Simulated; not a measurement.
# MgCdTeS: one candidate of a structure search

Aim: relax a trial structure of MgCdTeS and see where it ends.

Computed with an electronic-structure code (DFT PBE, scalar-relativistic, plane waves, PAW, unless a step's input says otherwise).

## 1. The structure to begin with

Symmetry: P4/mmm, No. 123, tetragonal system. The conventional cell has a = 4.191 Å, b = 4.191 Å, c = 5.914 Å, α = 90.00°, β = 90.00°, γ = 90.00°. Mg (site symmetry 4/mmm) has 2 Cd at 2.96 Å and 4 Te at 2.96 Å as nearest neighbours. Around Cd (site symmetry 4/mmm) lie 2 Mg at 2.96 Å and 4 S at 2.96 Å. Te (site symmetry 4/mmm) is surrounded by 2 S at 2.96 Å and 4 Mg at 2.96 Å. S (site symmetry 4/mmm) has 2 Te at 2.96 Å and 4 Cd at 2.96 Å as nearest neighbours.

Coordinates:

```cif
data_structure
_symmetry_space_group_name_H-M 'P4/mmm'
_symmetry_Int_Tables_number 123
_cell_length_a 4.1914
_cell_length_b 4.1914
_cell_length_c 5.9138
_cell_angle_alpha 90.000
_cell_angle_beta 90.000
_cell_angle_gamma 90.000
_cell_volume 103.89
loop_
_atom_site_label
_atom_site_type_symbol
_atom_site_symmetry_multiplicity
_atom_site_Wyckoff_symbol
_atom_site_fract_x
_atom_site_fract_y
_atom_site_fract_z
_atom_site_occupancy
Mg1 Mg 1 d 0.50000 0.50000 0.50000 1
Cd1 Cd 1 c 0.50000 0.50000 0.00000 1
Te1 Te 1 b 0.00000 0.00000 0.50000 1
S1 S 1 a 0.00000 0.00000 0.00000 1
```

Recipe of the guess: species swapped into a database cell of SnTePbSe (P4/mmm, No. 123), with Mg on the Sn sites, Cd on the Te sites, S on the Pb sites and Te on the Se sites. Its size is a rough estimate.

## 2. Probe: one point on a coarse mesh

File input.yaml:

```yaml
crystal:
  lattice:
    - [4.19139915, 0.0, 0.0]
    - [0.0, 4.19139915, 0.0]
    - [0.0, 0.0, 5.91382969]
  atoms:
    - { symbol: Mg, position: [0.5, 0.5, 0.5] }
    - { symbol: Cd, position: [0.5, 0.5, 0.0] }
    - { symbol: Te, position: [0.0, 0.0, 0.5] }
    - { symbol: S, position: [0.0, 0.0, 0.0] }
basis:
  ecutwfc: 420
kpoints:
  mp_grid: { grid: [4, 4, 4] }
hamiltonian:
  xc: pbe
scf:
  occupations: { method: gaussian, width: 0.1 }
  lower_state_search: "off"
output:
  forces: true
  stress: true
  eigenvalues: true
```

Launch:

```sh
$ dft run input.yaml --threads 1 --pin off --max-ram 2560MiB --backend cpu --events-out ev --progress --plain --runs-dir out
```

What it wrote, shortened:

```text
[...]
SCF converged after 7 iterations
Free energy (F): -18060.822804 eV
[...]
E sigma→0 (E₀):  -18060.817579 eV
Entropy (-TS):   -0.010449 eV (-2.612 meV/atom)
Fermi energy:    8.187505 eV
[...]
--- Forces (eV/Å), atoms counted from 1 ---
  atom   1  Mg     0.00000000    -0.00000000    -0.00000000
  atom   2  Cd     0.00000000    -0.00000000    -0.00000000
  atom   3  Te     0.00000000     0.00000000     0.00000000
  atom   4  S     -0.00000000     0.00000000     0.00000000
[...]
--- Stress (GPa, compression-positive) ---
       -1.139471       0.000000       0.000000
        0.000000      -1.139471      -0.000000
        0.000000      -0.000000      -1.289224
  P = ⅓ Tr σ = -1.1894 GPa (-11.894 kbar)
--- Band table (eV; the first three rows and the last of 18) ---
[...]
```

Wall time 1.3 s (1 thread of AMD EPYC 9R45 (Zen 5), shared host); peak memory 0.45 GiB.

From the probe: pressure -1.2 GPa, largest force 0.00 eV/Å, gap on this mesh none (metal). The relaxation goes to the converged mesh at once.

(Part 1 of 3 ends here.)
